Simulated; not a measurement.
# MnSe (Fm-3m): local probes and further properties, part 3 of 4

Aim: for MnSe (Fm-3m) in the cell below, make these runs: field gradients and densities at the nuclei; the cell as listed in the source, atoms relaxed; band edges over the zone; levels beside the band edges.

DFT r²SCAN, scalar-relativistic, plane waves, PAW.

## Step 4: Band edges over the zone

The COD entry's cell or inner coordinates are ideal or old and differ from later refinements, so a difference from it is no clean test against experiment.

input.yaml reads:

```yaml
crystal:
  lattice:
    - [-2.7053226752, -2.7053226752, 5.4190209226]
    - [-5.4190209226, -2.7053226752, 2.7053226752]
    - [-2.7053226752, -5.4190209226, 2.7053226752]
  atoms:
    - { symbol: Mn, position: [0.0, 0.0, 0.0], spin: 4.81 }
    - { symbol: Se, position: [1.2500000001, -0.7499999999, -0.7499999999] }
    - { symbol: Mn, position: [0.5, 0.5, 0.5], spin: -4.81 }
    - { symbol: Se, position: [1.7499999999, -0.2500000001, -0.2500000001] }
basis:
  ecutwfc: 500
  ecutrho_ratio: 4
kpoints:
  mp_grid: { grid: [8, 8, 8] }
  band_path: { path: [VBM, CBM], npoints: 2 }
hamiltonian:
  xc: r2scan
scf:
  occupations: { method: gaussian, width: 0.05 }
output:
  forces: true
  stress: true
  eigenvalues: true
  populations: true
magnetization:
  spin_polarized: true
checkpoint:
  read: start.run
  write: ck
  compress: false
  write_wavefunctions: false
  write_every: 100000
```

start.run is the folder with the converged state of an earlier run on this cell.

On the command line:

```sh
$ dft run input.yaml --threads 2 --pin off --max-ram 5120MiB --backend cpu --events-out ev --progress --plain --runs-dir out
```

Log:

```text
Warning: RAYON_NUM_THREADS=2 ignored (pool sized by the plan → 2); use --threads N
basis.fft_grid_basis auto: the FFT boxes are laid along the combinations [[1, 0, -1], [0, 1, -1], [0, 0, 1]] of the cell's own vectors, 3.838, 3.838 and 6.634 Å long. The dense box has 30×30×50 points. Along the cell's own vectors, as sized, it would have 50×50×50, 2.78 times as many. Of the 12 symmetry operations that the crystal satisfies within crystal.symmetry.tolerance (time reversal apart; of a slab, those that keep its plane) the dense box along the cell's own vectors carries 12, and the one as laid loses 8 of those. basis.fft_grid_basis: typed keeps the cell's own vectors: state it where this run's energies or levels are differenced outside the engine with another run's, or held beside a run that keeps those vectors.
Engine: dft, x86_64-unknown-linux-gnu
Pseudopotentials: kind: paw
Pseudopotential: Mn, paw, valence charge 15, recommended cutoff 500 eV (meta_gga), Mn.paw
Pseudopotential: Se, paw, valence charge 16, recommended cutoff 500 eV (meta_gga), Se.paw
Functional definition: r2SCAN
  parameter k0 = 0.174
  parameter k1 = 0.065
  parameter a1 = 4.9479
  exchange = r2scan_x(k0 = k0, k1 = k1, a1 = a1)
  correlation = r2scan_c
scf.n_extra_bands: the run solves 55 bands and not the automatic 43, as the state that it takes up was solved on those
Crystal: 4 atoms, lattice volume = 79.751 Å³
Basis set: ecut = 500 eV, 1973 PW (Γ), FFT grids on a1−a3, a2−a3, a3, exchange–correlation on 120×120×200 points (64 copies of the dense FFT grid, shifted against one another)
Bands: 55, of which v1, the nominal top of the filled ones, is band 31 counted from 1 (30 counted from 0)
Symmetry: 12 space group operations
Space group: R-3m (ITA 166), of the structure as read, at distance tolerance 4.3e-5 Å
Magnetic group: BNS 166.102 (UNI 1332), of the structure as read, at distance tolerance 4.3e-5 Å
k-points: 65 of 512
Non-local potential: Mn, projectors of the file, l = 0: 3, l = 1: 2, l = 2: 3, l = 3: 1
Non-local potential: Se, projectors of the file, l = 0: 2, l = 1: 2, l = 2: 3, l = 3: 1
PAW form: soft (Blöchl's): semilocal exchange-correlation on the pseudo side does not see the compensation charge
PAW frozen core: Mn, regenerated for the run's functional (the file was generated under x = pbe(κ = 0.804, μ = 0.2195149727645171), c = pbe(β = 0.06672455060314922))
PAW frozen core: Se, regenerated for the run's functional (the file was generated under x = pbe(κ = 0.804, μ = 0.2195149727645171), c = pbe(β = 0.06672455060314922))
PAW one-centre angular grid: Mn, 590 points (default); XC on 160 Gauss nodes
PAW one-centre angular grid: Se, 590 points (default); XC on 160 Gauss nodes
Initial density: read from a saved state, or passed on in memory by an earlier SCF of this step, an earlier step, the calling program or the single point that the run made first
Stability of the state it starts from, as read at its close in the collinear treatment: not read, because the mixer in use, unlike msr1, does not test its closes by its own steps (another_mixer); its run was given moments
Starting moments: Σ|m| = 9.62 μB on 2 of 4 sites; this step starts from the density that it was given
Initial wavefunctions: pseudopotential atomic-orbital guess
Functional: x = r2scan, c = r2scan; τ floored in thin density (d = 2e-4 eV/Å³)
the translation (0.5, 0.5, 0.5) carries every atom to within crystal.symmetry.tolerance of an atom of its element with the starting moment reversed, but both spin channels are solved: the run starts from a saved state that isn't shown to keep it, or this solve from the single point that its walk made first
iter 1 solved again at ethr=1.94e-8 eV; its pass at ethr=3.10e-3 eV (dr2=1.20e-5 eV) is discarded
SCF iter   1: F=—  HF=-18767.856419 eV  |F-HF|=—  |Δ(HF+E_count)|=         —  Δρ=6.32e-8 (↑6.24e-8 ↓6.32e-8)  dr2=6.15e-12  dr2_τ=9.04e-14  dr2_m=6.60e-13  M=0.000 μB ∫|m|=9.242 μB  β_m=0.30  ethr=1.94e-8  ⟨swp⟩=6.4  Hψ=53599  notcnv=0  defer=14
eigensolver tolerance schedule: the retry pair's looser diagonalisation over-reported the residual by 1957361.50 of it (diagonalisation noise at an unbounded share of the residual, at the tolerance the schedule requests for it); recorded, not acted on — ethr = c·dr2/N_el stays at c = 1.0e-1
preconditioner: auto → Resta (q_TF=auto, 2.616 Å⁻¹)  ε∞=3.0  [insulator: Δε(μ)=1.513 eV  Ē_g=15.005 eV  σ=0.050 eV  W_gap=1.00  n_scr=28 (ndim 8)  ℏωp=21.2 eV  f_vac=0.003  D(μ)=0.00/eV (n_scr^D=0)  ε∞_Penn≈3.0]
spin=Collinear: Resta preconditioning applied to the charge; magnetization (m = ρ↑ − ρ↓) channel mixes plain (no charge-response kernel on spin).
SCF iter   2: F=-18767.856421 eV  HF=-18767.856421 eV  |F-HF|=0.00e0  |Δ(HF+E_count)|=   1.73e-6  Δρ=5.71e-8 (↑5.71e-8 ↓5.50e-8)  dr2=6.16e-12  dr2_τ=2.08e-13  dr2_m=4.74e-13  M=0.000 μB ∫|m|=9.242 μB  ethr=1.00e-12  ⟨swp⟩=8.8  Hψ=26363  notcnv=0
SCF 1 converged in 2 iterations: F = -18767.856421 eV  dr2 = 6.16e-12
this state was not tested for a lower state beside it, because the mixer in use, unlike msr1, does not test its closes by its own steps (another_mixer; see scf.mixing.algorithm and scf.lower_state_search)
NSCF: frozen V_eff on 32 k-points
the translation (0.5, 0.5, 0.5) carries every atom to within crystal.symmetry.tolerance of an atom of its element with the starting moment reversed, but both spin channels are solved: the SCF whose density it solves on was not solved under it
NSCF: frozen V_eff on 32 k-points
the translation (0.5, 0.5, 0.5) carries every atom to within crystal.symmetry.tolerance of an atom of its element with the starting moment reversed, but both spin channels are solved: the SCF whose density it solves on was not solved under it
NSCF: frozen V_eff on 32 k-points
the translation (0.5, 0.5, 0.5) carries every atom to within crystal.symmetry.tolerance of an atom of its element with the starting moment reversed, but both spin channels are solved: the SCF whose density it solves on was not solved under it
NSCF: frozen V_eff on 32 k-points
the translation (0.5, 0.5, 0.5) carries every atom to within crystal.symmetry.tolerance of an atom of its element with the starting moment reversed, but both spin channels are solved: the SCF whose density it solves on was not solved under it
NSCF: frozen V_eff on 3 k-points
the translation (0.5, 0.5, 0.5) carries every atom to within crystal.symmetry.tolerance of an atom of its element with the starting moment reversed, but both spin channels are solved: the SCF whose density it solves on was not solved under it
NSCF: frozen V_eff on 8 k-points
the translation (0.5, 0.5, 0.5) carries every atom to within crystal.symmetry.tolerance of an atom of its element with the starting moment reversed, but both spin channels are solved: the SCF whose density it solves on was not solved under it
NSCF: frozen V_eff on 8 k-points
the translation (0.5, 0.5, 0.5) carries every atom to within crystal.symmetry.tolerance of an atom of its element with the starting moment reversed, but both spin channels are solved: the SCF whose density it solves on was not solved under it
NSCF: frozen V_eff on 8 k-points
the translation (0.5, 0.5, 0.5) carries every atom to within crystal.symmetry.tolerance of an atom of its element with the starting moment reversed, but both spin channels are solved: the SCF whose density it solves on was not solved under it
NSCF: frozen V_eff on 8 k-points
the translation (0.5, 0.5, 0.5) carries every atom to within crystal.symmetry.tolerance of an atom of its element with the starting moment reversed, but both spin channels are solved: the SCF whose density it solves on was not solved under it
NSCF: frozen V_eff on 3 k-points
the translation (0.5, 0.5, 0.5) carries every atom to within crystal.symmetry.tolerance of an atom of its element with the starting moment reversed, but both spin channels are solved: the SCF whose density it solves on was not solved under it
NSCF: frozen V_eff on 3 k-points
the translation (0.5, 0.5, 0.5) carries every atom to within crystal.symmetry.tolerance of an atom of its element with the starting moment reversed, but both spin channels are solved: the SCF whose density it solves on was not solved under it
SCF converged after 2 iterations
Magnetization: 0.0000 μB (31.0000 up, 31.0000 down)
Absolute magnetization: 9.2470 μB (∫|ρ↑−ρ↓|, with the PAW one-centre terms)
Spin contamination: 4.8449 ħ² per cell (⟨S²⟩ above its minimum at these occupations)
Per-site moments (μB) at R_I (Å): [(4.371821734373045, 1.118537462693635), (2.7144948828064093e-11, 1.1185374626936355), (-4.3718217347955175, 1.1185374635857026), (2.7145092612975732e-11, 1.118537462693635)]
Free energy (F): -18767.856421 eV
Harris-Foulkes:  -18767.856421 eV  (|F-HF|=0.00e0)
Internal energy: -18767.856421 eV  (E = F + TS)
E sigma→0 (E₀):  -18767.856421 eV
Fermi energy:    11.401733 eV
--- Per-component energies (eV) ---
  E_band       = -1346.417998
  E_kinetic    = 837.985107
  E_local      = -8789.482629  (includes V_loc(G=0)·N_el)
  E_nonlocal   = -679.200250
  E_hartree    = 4011.127059
  E_xc         = -411.262699
  E_vxc        = -526.245352  (∫ρ·V_xc dr)
  E_paw        = -6488.526641  (= ΣΔE_a)
  E_vpaw       = -243.191249  (= ΣTr[D̂ρ^β])
  E_aug_tail   = -0.000438  (compensation charges beyond the density's cutoff)
  E_vtau       = 31.462547  (kinetic-family band-sum trace: ∫τ·v_τ [+ j·A + Jᵃ·Aᵃ] dr)
  E_ewald      = -7244.400302
  E_core_change = -4.095627  (= ΣΔE_core)
  E_smearing   = -0.000000  (= −TS)
  E_closure    = 0.000000  (closes the sum)
  Σ components = -18767.856421   (vs F -18767.856421, Δ=0.00e0)
--- Forces (eV/Å), atoms counted from 1 ---
  atom   1  Mn     0.00000000     0.00000000     0.00000000
  atom   2  Se     0.00000004     0.00000004    -0.00000004
  atom   3  Mn     0.00000000     0.00000000    -0.00000000
  atom   4  Se    -0.00000004    -0.00000004     0.00000004
  max |Σ_I F_I| component: 0.00e0 eV/Å
--- Stress (GPa, compression-positive) ---
       -0.040579      -0.003291       0.003291
       -0.003291      -0.040579       0.003291
        0.003291       0.003291      -0.040579
  P = ⅓ Tr σ = -0.0406 GPa (-0.406 kbar)
--- Band table (eV; the first three rows and the last of 130) ---
  k-point 0 ↑: bands = ["-74.4853", "-68.3219", "-41.9803", "-41.9768", "-41.9768", "-37.3792", "-37.3792", "-37.3786", "-37.3786", "-37.3717", "-37.3717", "-37.3712", "-37.3712", "-37.3697", "-37.3695", "-35.8399", "-35.8399", "-35.8339", "-3.7947", "-2.5705", "4.4570", "6.5083", "6.5083", "7.4088", "7.4088", "7.6239", "9.5200", "9.5200", "9.7116", "9.7116", "9.7394", "12.7763", "12.7763", "12.8334", "13.4720", "14.0609", "14.0609", "14.4446", "16.9792", "16.9792", "20.3888", "20.5179", "20.5179", "20.8951", "21.5425", "23.2364", "23.2682", "23.2682", "23.7298", "24.0787", "24.0787", "24.9612", "24.9612", "27.5264", "28.0061"]
  k-point 1 ↑: bands = ["-74.4853", "-68.3218", "-41.9802", "-41.9773", "-41.9770", "-37.3793", "-37.3792", "-37.3786", "-37.3785", "-37.3717", "-37.3717", "-37.3712", "-37.3712", "-37.3696", "-37.3694", "-35.8409", "-35.8401", "-35.8336", "-3.6626", "-2.5335", "4.6622", "6.4211", "6.5398", "7.2871", "7.3584", "7.5982", "8.5169", "9.0905", "9.2839", "9.7493", "10.0920", "12.7228", "12.8327", "12.9440", "13.4806", "13.8372", "14.5326", "15.3135", "16.9335", "17.6343", "19.4030", "20.3051", "20.3403", "20.9074", "20.9899", "22.7805", "23.0570", "23.5181", "24.0706", "24.2595", "25.2311", "25.3490", "26.4997", "27.0791", "28.9389"]
  k-point 2 ↑: bands = ["-74.4852", "-68.3217", "-41.9801", "-41.9784", "-41.9773", "-37.3792", "-37.3791", "-37.3788", "-37.3783", "-37.3717", "-37.3715", "-37.3713", "-37.3711", "-37.3695", "-37.3693", "-35.8432", "-35.8406", "-35.8330", "-3.3071", "-2.4457", "5.1881", "6.2054", "6.4794", "6.5834", "7.3079", "7.4928", "7.7444", "8.2882", "8.8084", "9.7782", "9.8398", "12.5351", "12.9272", "13.2252", "13.4577", "13.5579", "15.2621", "16.3002", "17.7481", "18.3011", "18.6694", "18.9850", "20.0551", "20.1101", "21.1173", "23.3453", "23.4258", "23.7034", "23.9805", "26.3323", "26.4389", "27.1610", "28.8737", "29.1597", "30.5779"]
  k-point 64 ↓: bands = ["-74.4853", "-68.3219", "-41.9803", "-41.9768", "-41.9768", "-37.3796", "-37.3796", "-37.3783", "-37.3783", "-37.3715", "-37.3715", "-37.3714", "-37.3714", "-37.3696", "-37.3695", "-35.8399", "-35.8399", "-35.8339", "-3.2699", "-3.2521", "6.0312", "6.6192", "6.6192", "6.7455", "7.4169", "7.4169", "8.0580", "8.6592", "8.6592", "10.6456", "10.6456", "12.6698", "12.7067", "12.7067", "13.7084", "13.7084", "15.1377", "15.7120", "18.5690", "18.7914", "18.7914", "19.0364", "19.0364", "19.4264", "21.9982", "21.9982", "22.1259", "22.4279", "22.5628", "22.5628", "27.0676", "27.1603", "29.1935", "29.1935", "29.5802"]
--- Löwdin populations: 4 sites ---
  site symbol       q [e]    m [muB]
     0     Mn     13.9112     4.5627
     1     Se     16.9723    -0.0000
     2     Mn     13.9112    -4.5627
     3     Se     16.9723    -0.0000
  spilling = 0.003758 (of n_electrons = 62.000000)
```

It took 39 s on 2 threads of Intel Xeon Platinum 8488C (Sapphire Rapids), shared host; peak memory 0.95 GiB.

Result: volume 19.938 Å³/atom, pressure -0.04 GPa, mesh gap 1.51 eV, moments in the atoms' spheres Mn 4.37, -4.37 μB.

(Part 3 of 4 ends here.)
